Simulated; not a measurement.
# TePtSe: what a guessed cell relaxes into, part 3 of 3

The task: take a trial cell of TePtSe to zero force and stress.

DFT PBE, scalar-relativistic, plane waves, PAW. The steps go on from the part before.

## (6) Full relaxation

The end of the coarse run is made exact in the group found at a tolerance of 0.06 Å and reduced to its primitive cell.

Input file input.yaml:

```yaml
crystal:
  lattice:
    - [4.5336954219, 0.0, 0.0]
    - [-2.2668477109, 3.9262954083, 0.0]
    - [0.0, 0.0, 3.9283215977]
  atoms:
    - { symbol: Te, position: [0.0, 0.0, 0.0] }
    - { symbol: Pt, position: [0.3333333333, 0.6666666667, 0.0] }
    - { symbol: Se, position: [0.6666666667, 0.3333333333, 0.5] }
basis:
  ecutwfc: 420
kpoints:
  mp_grid: { grid: [12, 12, 12] }
hamiltonian:
  xc: pbe
scf:
  occupations: { method: gaussian, width: 0.1 }
output:
  forces: true
  stress: true
  eigenvalues: true
relax:
  adjacent_minimum: "off"
  f_tol: 0.01
  max_steps: 80
  cell: { stress_tol: 0.05 }
```

The run is started by

```sh
dft run input.yaml --threads 1 --pin off --max-ram 2560MiB --backend cpu --events-out ev --progress --plain --runs-dir out
```

The log of the run:

```text
Warning: RAYON_NUM_THREADS=1 ignored (pool sized by the plan → 1); use --threads N
Engine: dft, x86_64-unknown-linux-gnu
Pseudopotentials: kind: paw
Pseudopotential: Te, paw, valence charge 16, recommended cutoff 420 eV (normal), Te.paw
Pseudopotential: Pt, paw, valence charge 18, recommended cutoff 420 eV (normal), Pt.paw
Pseudopotential: Se, paw, valence charge 16, recommended cutoff 420 eV (normal), Se.paw
Functional definition: PBE
  parameter kappa = 0.804
  parameter beta = 0.06672455060314922
  exchange = pbe_x(kappa = kappa, mu = beta*pi^2/3)
  correlation = pbe_c(beta = beta)
Crystal: 3 atoms, lattice volume = 69.927 Å³
Basis set: ecut = 420 eV, 1387 PW (Γ), exchange–correlation on 64×64×54 points (8 copies of the dense FFT grid, shifted against one another)
Bands: 30, of which v1, the nominal top of the filled ones, is band 25 counted from 1 (24 counted from 0)
Symmetry: 12 space group operations
Space group: P-6m2 (ITA 187), of the structure as read, at distance tolerance 4.1e-5 Å
k-points: 133 of 1728 (time reversal used)
Non-local potential: Te, projectors of the file, l = 0: 2, l = 1: 2, l = 2: 2, l = 3: 2
Non-local potential: Pt, projectors of the file, l = 0: 3, l = 1: 2, l = 2: 2, l = 3: 1
Non-local potential: Se, projectors of the file, l = 0: 2, l = 1: 2, l = 2: 3, l = 3: 1
PAW form: soft (Blöchl's): semilocal exchange-correlation on the pseudo side does not see the compensation charge
PAW one-centre angular grid: Te, 590 points (default); XC on 64 Gauss nodes
PAW one-centre angular grid: Pt, 590 points (default); XC on 64 Gauss nodes
PAW one-centre angular grid: Se, 590 points (default); XC on 64 Gauss nodes
Initial density: superposition of atomic densities (neutral atoms: chi_scale 0, normalization atom), corrected by the library's trained network
Initial wavefunctions: pseudopotential atomic-orbital guess
Functional: x = pbe(κ = 0.804, μ = 0.2195149727645171), c = pbe(β = 0.06672455060314922)
SCF iter   1: F=—  HF=-24970.848932 eV  |F-HF|=—  |Δ(HF+E_count)|=         —  Δρ=5.91e-3  dr2=2.85e-2  ethr=1.77e-3  ⟨swp⟩=6.2  Hψ=16774  notcnv=0
preconditioner: auto → Kerker (q_TF=auto, 2.580 Å⁻¹)  [metal: Δε(μ)=0.015 eV  Ē_g=8.307 eV  σ=0.100 eV  W_gap=0.08  n_scr=20 (ndim 8)  ℏωp=20.8 eV  f_vac=0.000  D(μ)=2.51/eV (n_scr^D=20)]
SCF iter   2: F=—  HF=-24970.845939 eV  |F-HF|=—  |Δ(HF+E_count)|=   2.99e-3  Δρ=3.27e-3  dr2=9.16e-3  ethr=5.70e-5  ⟨swp⟩=1.8  Hψ=5243  notcnv=0
SCF iter   3: F=—  HF=-24970.844497 eV  |F-HF|=—  |Δ(HF+E_count)|=   1.44e-3  Δρ=4.79e-4  dr2=1.88e-4  ethr=1.83e-5  ⟨swp⟩=2.1  Hψ=5169  notcnv=0
SCF iter   4: F=—  HF=-24970.844533 eV  |F-HF|=—  |Δ(HF+E_count)|=   3.66e-5  Δρ=1.58e-4  dr2=1.87e-5  ethr=3.76e-7  ⟨swp⟩=2.0  Hψ=6463  notcnv=0
SCF iter   5: F=—  HF=-24970.844529 eV  |F-HF|=—  |Δ(HF+E_count)|=   3.85e-6  Δρ=6.28e-5  dr2=4.66e-6  ethr=3.75e-8  ⟨swp⟩=2.0  Hψ=6708  notcnv=0
SCF iter   6: F=—  HF=-24970.844529 eV  |F-HF|=—  |Δ(HF+E_count)|=   1.36e-7  Δρ=2.69e-5  dr2=9.64e-7  ethr=9.32e-9  ⟨swp⟩=2.0  Hψ=6702  notcnv=0
SCF iter   7: F=—  HF=-24970.844529 eV  |F-HF|=—  |Δ(HF+E_count)|=   1.61e-7  Δρ=8.53e-6  dr2=1.09e-7  ethr=1.93e-9  ⟨swp⟩=2.0  Hψ=5392  notcnv=0
SCF iter   8: F=-24970.844529 eV  HF=-24970.844529 eV  |F-HF|=1.96e-9  |Δ(HF+E_count)|=   1.42e-9  Δρ=2.76e-6  dr2=8.17e-9  ethr=2.00e-10  ⟨swp⟩=6.1  Hψ=14909  notcnv=0
SCF 1 converged in 8 iterations: F = -24970.844529 eV  dr2 = 8.17e-9
relax step   1: F+E_penalty+E_count = -24970.84452943 eV  Δ(F+E_penalty+E_count) = +0.000e0 eV  max|allowed force component| = 3.469e-17 eV/Å  Δτ_max = 0.0000 Å  P = -0.148 GPa  Ω = 69.927 Å³  (8 SCF iters, dr2 threshold 1.00e-7 eV, accepted)
Crystal: 3 atoms, lattice volume = 69.954 Å³
Basis set: ecut = 420 eV, 1351 PW (Γ), exchange–correlation on 64×64×54 points (8 copies of the dense FFT grid, shifted against one another)
Initial density: handed on by an earlier stage of this run
Initial wavefunctions: those handed on with the density
iter 1 solved again at ethr=5.63e-7 eV; its pass at ethr=3.10e-3 eV (dr2=2.82e-4 eV) is discarded
SCF iter   1: F=—  HF=-24970.846484 eV  |F-HF|=—  |Δ(HF+E_count)|=         —  Δρ=5.83e-4  dr2=3.13e-4  ethr=5.63e-7  ⟨swp⟩=2.8  Hψ=22678  notcnv=0
preconditioner: auto → Kerker (q_TF=auto, 2.580 Å⁻¹)  [metal: Δε(μ)=0.002 eV  Ē_g=8.324 eV  σ=0.100 eV  W_gap=0.01  n_scr=20 (ndim 8)  ℏωp=20.8 eV  f_vac=0.000  D(μ)=2.55/eV (n_scr^D=20)]
SCF iter   2: F=—  HF=-24970.846435 eV  |F-HF|=—  |Δ(HF+E_count)|=   4.87e-5  Δρ=3.38e-4  dr2=1.17e-4  ethr=5.63e-7  ⟨swp⟩=1.0  Hψ=3990  notcnv=0
SCF iter   3: F=—  HF=-24970.846404 eV  |F-HF|=—  |Δ(HF+E_count)|=   3.09e-5  Δρ=6.25e-5  dr2=4.08e-6  ethr=2.34e-7  ⟨swp⟩=2.2  Hψ=5367  notcnv=0
SCF iter   4: F=—  HF=-24970.846404 eV  |F-HF|=—  |Δ(HF+E_count)|=   2.70e-7  Δρ=2.78e-5  dr2=9.39e-7  ethr=8.15e-9  ⟨swp⟩=2.0  Hψ=6723  notcnv=0
iter 5 did not close the SCF: its close was put off for the readings that it lacked (scf_convergence_deferred on its scf_iter line)
SCF iter   5: F=-24970.846404 eV  HF=-24970.846404 eV  |F-HF|=2.10e-8  |Δ(HF+E_count)|=   5.38e-9  Δρ=1.26e-5  dr2=2.18e-7  ethr=1.88e-9  ⟨swp⟩=2.1  Hψ=5703  notcnv=0
SCF iter   6: F=-24970.846404 eV  HF=-24970.846404 eV  |F-HF|=9.09e-9  |Δ(HF+E_count)|=   3.09e-8  Δρ=4.15e-6  dr2=1.68e-8  ethr=4.36e-10  ⟨swp⟩=3.3  Hψ=14827  notcnv=0
SCF 2 converged in 6 iterations: F = -24970.846404 eV  dr2 = 1.68e-8
relax step   2: F+E_penalty+E_count = -24970.84640446 eV  Δ(F+E_penalty+E_count) = -1.875e-3 eV  max|allowed force component| = 5.243e-17 eV/Å  Δτ_max = 0.0000 Å  P = +0.278 GPa  Ω = 69.954 Å³  energy of the carried Pulay correction = +2.197e-5 eV  (6 SCF iters, dr2 threshold 3.00e-7 eV, accepted)
Crystal: 3 atoms, lattice volume = 70.642 Å³
iter 1 solved again at ethr=1.50e-6 eV; its pass at ethr=3.10e-3 eV (dr2=7.48e-4 eV) is discarded
SCF iter   1: F=—  HF=-24970.847270 eV  |F-HF|=—  |Δ(HF+E_count)|=         —  Δρ=7.83e-4  dr2=7.55e-4  ethr=1.50e-6  ⟨swp⟩=2.2  Hψ=22690  notcnv=0
preconditioner: auto → Kerker (q_TF=auto, 2.576 Å⁻¹)  [metal: Δε(μ)=0.007 eV  Ē_g=8.300 eV  σ=0.100 eV  W_gap=0.04  n_scr=20 (ndim 8)  ℏωp=20.7 eV  f_vac=0.000  D(μ)=2.43/eV (n_scr^D=20)]
SCF iter   2: F=—  HF=-24970.847155 eV  |F-HF|=—  |Δ(HF+E_count)|=   1.15e-4  Δρ=4.46e-4  dr2=2.74e-4  ethr=1.50e-6  ⟨swp⟩=1.0  Hψ=3990  notcnv=0
SCF iter   3: F=—  HF=-24970.847089 eV  |F-HF|=—  |Δ(HF+E_count)|=   6.65e-5  Δρ=8.56e-5  dr2=9.03e-6  ethr=5.48e-7  ⟨swp⟩=2.2  Hψ=4920  notcnv=0
SCF iter   4: F=—  HF=-24970.847089 eV  |F-HF|=—  |Δ(HF+E_count)|=   7.04e-8  Δρ=2.97e-5  dr2=9.12e-7  ethr=1.81e-8  ⟨swp⟩=2.0  Hψ=6785  notcnv=0
SCF iter   5: F=—  HF=-24970.847088 eV  |F-HF|=—  |Δ(HF+E_count)|=   2.31e-7  Δρ=1.56e-5  dr2=3.29e-7  ethr=1.82e-9  ⟨swp⟩=2.0  Hψ=6744  notcnv=0
SCF iter   6: F=-24970.847088 eV  HF=-24970.847088 eV  |F-HF|=2.25e-8  |Δ(HF+E_count)|=   3.15e-8  Δρ=6.30e-6  dr2=4.90e-8  ethr=6.00e-10  ⟨swp⟩=4.9  Hψ=14265  notcnv=0
SCF 3 converged in 6 iterations: F = -24970.847088 eV  dr2 = 4.90e-8
relax step   3: F+E_penalty+E_count = -24970.84708835 eV  Δ(F+E_penalty+E_count) = -6.839e-4 eV  max|allowed force component| = 6.322e-17 eV/Å  Δτ_max = 0.0000 Å  P = -0.053 GPa  Ω = 70.642 Å³  energy of the carried Pulay correction = -9.045e-5 eV  (6 SCF iters, dr2 threshold 3.00e-7 eV, accepted)
Crystal: 3 atoms, lattice volume = 70.530 Å³
iter 1 solved again at ethr=5.80e-8 eV; its pass at ethr=3.10e-3 eV (dr2=2.90e-5 eV) is discarded
SCF iter   1: F=—  HF=-24970.847147 eV  |F-HF|=—  |Δ(HF+E_count)|=         —  Δρ=1.30e-4  dr2=2.04e-5  ethr=5.80e-8  ⟨swp⟩=3.0  Hψ=20407  notcnv=0
preconditioner: auto → Kerker (q_TF=auto, 2.576 Å⁻¹)  [metal: Δε(μ)=0.008 eV  Ē_g=8.301 eV  σ=0.100 eV  W_gap=0.05  n_scr=20 (ndim 8)  ℏωp=20.7 eV  f_vac=0.000  D(μ)=2.45/eV (n_scr^D=20)]
SCF iter   2: F=—  HF=-24970.847140 eV  |F-HF|=—  |Δ(HF+E_count)|=   7.14e-6  Δρ=7.20e-5  dr2=7.09e-6  ethr=4.07e-8  ⟨swp⟩=1.0  Hψ=3990  notcnv=0
SCF iter   3: F=—  HF=-24970.847137 eV  |F-HF|=—  |Δ(HF+E_count)|=   3.45e-6  Δρ=1.34e-5  dr2=2.69e-7  ethr=1.42e-8  ⟨swp⟩=2.3  Hψ=5564  notcnv=0
SCF iter   4: F=—  HF=-24970.847137 eV  |F-HF|=—  |Δ(HF+E_count)|=   4.41e-8  Δρ=5.26e-6  dr2=2.49e-8  ethr=5.39e-10  ⟨swp⟩=2.0  Hψ=6769  notcnv=0
iter 5 did not close the SCF: its close was put off for the readings that it lacked (scf_convergence_deferred on its scf_iter line)
SCF iter   5: F=-24970.847137 eV  HF=-24970.847137 eV  |F-HF|=6.84e-10  |Δ(HF+E_count)|=   5.53e-9  Δρ=2.28e-6  dr2=6.21e-9  ethr=4.99e-11  ⟨swp⟩=2.0  Hψ=6620  notcnv=0
SCF iter   6: F=-24970.847137 eV  HF=-24970.847137 eV  |F-HF|=2.55e-11  |Δ(HF+E_count)|=  5.17e-10  Δρ=6.55e-7  dr2=6.25e-10  ethr=1.24e-11  ⟨swp⟩=3.0  Hψ=13418  notcnv=0
SCF 4 converged in 6 iterations: F = -24970.847137 eV  dr2 = 6.25e-10
relax step   4: F+E_penalty+E_count = -24970.84713672 eV  Δ(F+E_penalty+E_count) = -4.837e-5 eV  max|allowed force component| = 3.084e-17 eV/Å  Δτ_max = 0.0000 Å  P = -0.001 GPa  Ω = 70.530 Å³  energy of the carried Pulay correction = -7.245e-5 eV  (6 SCF iters, dr2 threshold 1.60e-8 eV, accepted)
Initial wavefunctions: pseudopotential atomic-orbital guess (no wavefunctions were taken with the density)
iter 1 solved again at ethr=1.91e-7 eV; its pass at ethr=3.10e-3 eV (dr2=9.55e-5 eV) is discarded
SCF iter   1: F=—  HF=-24970.846606 eV  |F-HF|=—  |Δ(HF+E_count)|=         —  Δρ=3.16e-4  dr2=1.51e-6  ethr=1.91e-7  ⟨swp⟩=3.8  Hψ=26775  notcnv=0
preconditioner: auto → Kerker (q_TF=auto, 2.576 Å⁻¹)  [metal: Δε(μ)=0.009 eV  Ē_g=8.301 eV  σ=0.100 eV  W_gap=0.05  n_scr=20 (ndim 8)  ℏωp=20.7 eV  f_vac=0.000  D(μ)=2.45/eV (n_scr^D=20)]
SCF iter   2: F=—  HF=-24970.847040 eV  |F-HF|=—  |Δ(HF+E_count)|=   4.34e-4  Δρ=1.61e-4  dr2=3.85e-7  ethr=3.02e-9  ⟨swp⟩=2.0  Hψ=5414  notcnv=0
SCF iter   3: F=—  HF=-24970.847208 eV  |F-HF|=—  |Δ(HF+E_count)|=   1.67e-4  Δρ=2.17e-6  dr2=7.73e-10  ethr=7.70e-10  ⟨swp⟩=2.0  Hψ=5442  notcnv=0
SCF iter   4: F=—  HF=-24970.847208 eV  |F-HF|=—  |Δ(HF+E_count)|=   2.29e-8  Δρ=5.60e-7  dr2=2.21e-10  ethr=1.55e-12  ⟨swp⟩=2.0  Hψ=7212  notcnv=0
SCF iter   5: F=—  HF=-24970.847208 eV  |F-HF|=—  |Δ(HF+E_count)|=  2.98e-10  Δρ=2.67e-7  dr2=8.38e-11  ethr=1.00e-12  ⟨swp⟩=2.0  Hψ=6181  notcnv=0
SCF iter   6: F=-24970.847208 eV  HF=-24970.847208 eV  |F-HF|=1.09e-11  |Δ(HF+E_count)|=  2.91e-11  Δρ=1.15e-7  dr2=1.50e-11  ethr=1.00e-12  ⟨swp⟩=5.3  Hψ=19091  notcnv=0
SCF 5 converged in 6 iterations: F = -24970.847208 eV  dr2 = 1.50e-11
relax step   5: F+E_penalty+E_count = -24970.84720779 eV  Δ(F+E_penalty+E_count) = -7.107e-5 eV  max|allowed force component| = 3.547e-17 eV/Å  Δτ_max = 0.0000 Å  P = -0.002 GPa  Ω = 70.530 Å³  stress off target by 2.54e-3 GPa  SCF on the basis re-selected at this cell (its energy is not comparable with the rows above)  (6 SCF iters)
basis re-selected at this cell: Δ(F+E_penalty+E_count) = -7.107e-5 eV, ΔP = -0.001 GPa vs the last step (what re-selecting the basis moved, of the pressure what is left beyond the Pulay correction that the steps carried, after the strain that the cell walked since its last selection, with what the two solves' SCF thresholds leave and, on support functions, any second-order correction that the steps lacked; it is no measure of the basis error at this ecutwfc). This SCF's stress stands 2.54e-3 GPa from its target on what of the cell is left free (relax.cell.stress_tol is 5.00e-2 GPa) and its largest allowed force component is 3.55e-17 eV/Å (relax.f_tol is 1.00e-2 eV/Å): within both
SCF converged after 6 iterations
Free energy (F): -24970.847208 eV
Harris-Foulkes:  -24970.847208 eV  (|F-HF|=1.09e-11)
Internal energy: -24970.834942 eV  (E = F + TS)
E sigma→0 (E₀):  -24970.841075 eV
Entropy (-TS):   -0.012266 eV (-4.089 meV/atom)
Fermi energy:    12.300627 eV
--- Per-component energies (eV) ---
  E_band       = -858.680459
  E_kinetic    = 935.872843
  E_local      = -5398.083636  (includes V_loc(G=0)·N_el)
  E_nonlocal   = -703.195301
  E_hartree    = 2631.089577
  E_xc         = -488.446758
  E_vxc        = -502.647722  (∫ρ·V_xc dr)
  E_paw        = -16029.528208  (= ΣΔE_a)
  E_vpaw       = -452.805371  (= ΣTr[D̂ρ^β])
  E_aug_tail   = -0.000607  (compensation charges beyond the density's cutoff)
  E_ewald      = -5918.542852
  E_smearing   = -0.012266  (= −TS)
  E_closure    = 0.000000  (closes the sum)
  Σ components = -24970.847208   (vs F -24970.847208, Δ=0.00e0)
--- Forces (eV/Å), atoms counted from 1 ---
  atom   1  Te    -0.00000000    -0.00000000    -0.00000000
  atom   2  Pt     0.00000000     0.00000000    -0.00000000
  atom   3  Se    -0.00000000    -0.00000000     0.00000000
  max |Σ_I F_I| component: 4.16e-17 eV/Å
--- Stress (GPa, compression-positive) ---
       -0.002543       0.000000      -0.000000
        0.000000      -0.002543       0.000000
       -0.000000       0.000000      -0.000412
  P = ⅓ Tr σ = -0.0018 GPa (-0.018 kbar)
--- Band table (eV; the first three rows and the last of 133) ---
  k-point 0: bands = ["-85.6069", "-40.0575", "-40.0575", "-39.5454", "-35.8013", "-35.8013", "-35.7683", "-35.7683", "-35.7582", "-25.6210", "-25.6012", "-25.6012", "-25.6008", "-25.6008", "-1.9999", "1.5091", "6.6412", "6.6412", "8.9812", "9.7858", "9.9577", "9.9577", "10.7677", "10.7677", "13.1466", "13.1466", "13.2609", "13.6985", "17.2914", "19.7126"]
  k-point 1: bands = ["-85.6069", "-40.0575", "-40.0575", "-39.5455", "-35.8013", "-35.8013", "-35.7683", "-35.7683", "-35.7581", "-25.6208", "-25.6012", "-25.6012", "-25.6009", "-25.6009", "-1.9514", "1.4402", "6.6653", "6.6653", "8.9163", "9.8563", "9.8735", "9.8735", "10.8353", "10.8353", "13.1190", "13.1721", "13.1721", "13.7238", "17.4972", "19.2269"]
  k-point 2: bands = ["-85.6069", "-40.0575", "-40.0575", "-39.5459", "-35.8013", "-35.8013", "-35.7683", "-35.7683", "-35.7581", "-25.6201", "-25.6012", "-25.6012", "-25.6010", "-25.6010", "-1.8072", "1.2380", "6.7330", "6.7330", "8.8081", "9.6930", "9.6930", "10.0207", "10.9615", "10.9615", "12.5666", "13.2490", "13.2490", "14.0007", "18.0580", "18.4924"]
  k-point 132: bands = ["-85.6069", "-40.0579", "-40.0573", "-39.5473", "-35.8013", "-35.8013", "-35.7684", "-35.7684", "-35.7579", "-25.6149", "-25.6056", "-25.6046", "-25.6019", "-25.6014", "-0.2611", "0.5093", "6.5227", "6.5760", "6.7872", "8.6049", "9.1278", "9.9049", "9.9080", "11.0090", "11.2023", "13.2734", "14.1309", "17.2173", "17.4125", "19.5806"]
--- Relaxed structure (4 steps of the walk, 4 accepted, 1 SCFs on fresh bases) ---
  F+E_penalty+E_count = -24970.84720779 eV   max|allowed force component| = 3.547e-17 eV/Å   (the final SCF, on the basis selected at the relaxed cell)
  cell:  # Å, volume = 70.5305 Å³
    - [4.512754883329848, -2.873413755855229e-11, -1.1240666296869731e-18]
    - [-2.2563774416400393, 3.9081603700302963, 5.620333148372873e-19]
    - [-9.739726222833332e-19, -8.569855889096233e-34, 3.9991025875929918]
  atoms:
    - { symbol: Te, position: [3.7801449810840694e-36, -5.777246116600136e-34, -8.783966378195994e-35] }
    - { symbol: Pt, position: [0.33333333333333326, 0.6666666666666665, -3.640891746616099e-36] }
    - { symbol: Se, position: [0.6666666666666667, 0.3333333333333333, 0.5] }
```

It took 2.2 min on 1 thread of Intel Xeon 6975P-C (Granite Rapids), shared host; peak memory 0.58 GiB.

Relaxation path:

```
step  energy from step 1 (eV/cell)  largest force component (eV/Å)  pressure (GPa)  volume (Å³)
   1                        0.0000                          0.0000           -0.15        69.93
   2                       -0.0019                          0.0000            0.28        69.95
   3                       -0.0026                          0.0000           -0.05        70.64
   4                       -0.0026                          0.0000            0.00        70.53
   5                       -0.0027                          0.0000            0.00        70.53
```

Step 1 is the start. Step 5 repeats the geometry before it on a plane-wave basis chosen anew for that cell, so its energy need not be comparable with the rows above.

|  | before | after | change |
| --- | --- | --- | --- |
| a (Å) | 4.534 | 4.513 | -0.5 % |
| b (Å) | 4.534 | 4.513 | -0.5 % |
| c (Å) | 3.928 | 3.999 | +1.8 % |
| volume (Å³/atom) | 23.31 | 23.51 | +0.9 % |
| shortest distance (Å) | 2.618 | 2.605 | -0.5 % |
| space group (0.01 Å) | P-6m2 | P-6m2 | same |

The run keeps the 12 symmetry operations of the start, so it could not have lowered the symmetry.

## (7) Summary of results

The summary covers parts 1 to 3. Changes of volume or cell count from the first structure of part 1.

| quantity | value |
| --- | --- |
| symmetry at the end (tolerance 0.05 Å) | space group P-6m2 (No. 187) |
| conventional cell | a = 4.513 Å, b = 4.513 Å, c = 3.999 Å, α = 90.00°, β = 90.00°, γ = 120.00° |
| volume | 23.51 Å³/atom |
| energy over the elements | +0.40 eV/atom |
| gap on the mesh | none (metal) |

In words: The space group P-6m2 (No. 187) is kept, and the volume per atom grows by 10.3 % from the first guess. The formation energy is positive, so the separate elements lie lower. No finished test with a distortion of lower symmetry is shown, so the end may be a saddle point. Spin-orbit coupling is left out for Pt, Te. Other magnetic orders were not searched.
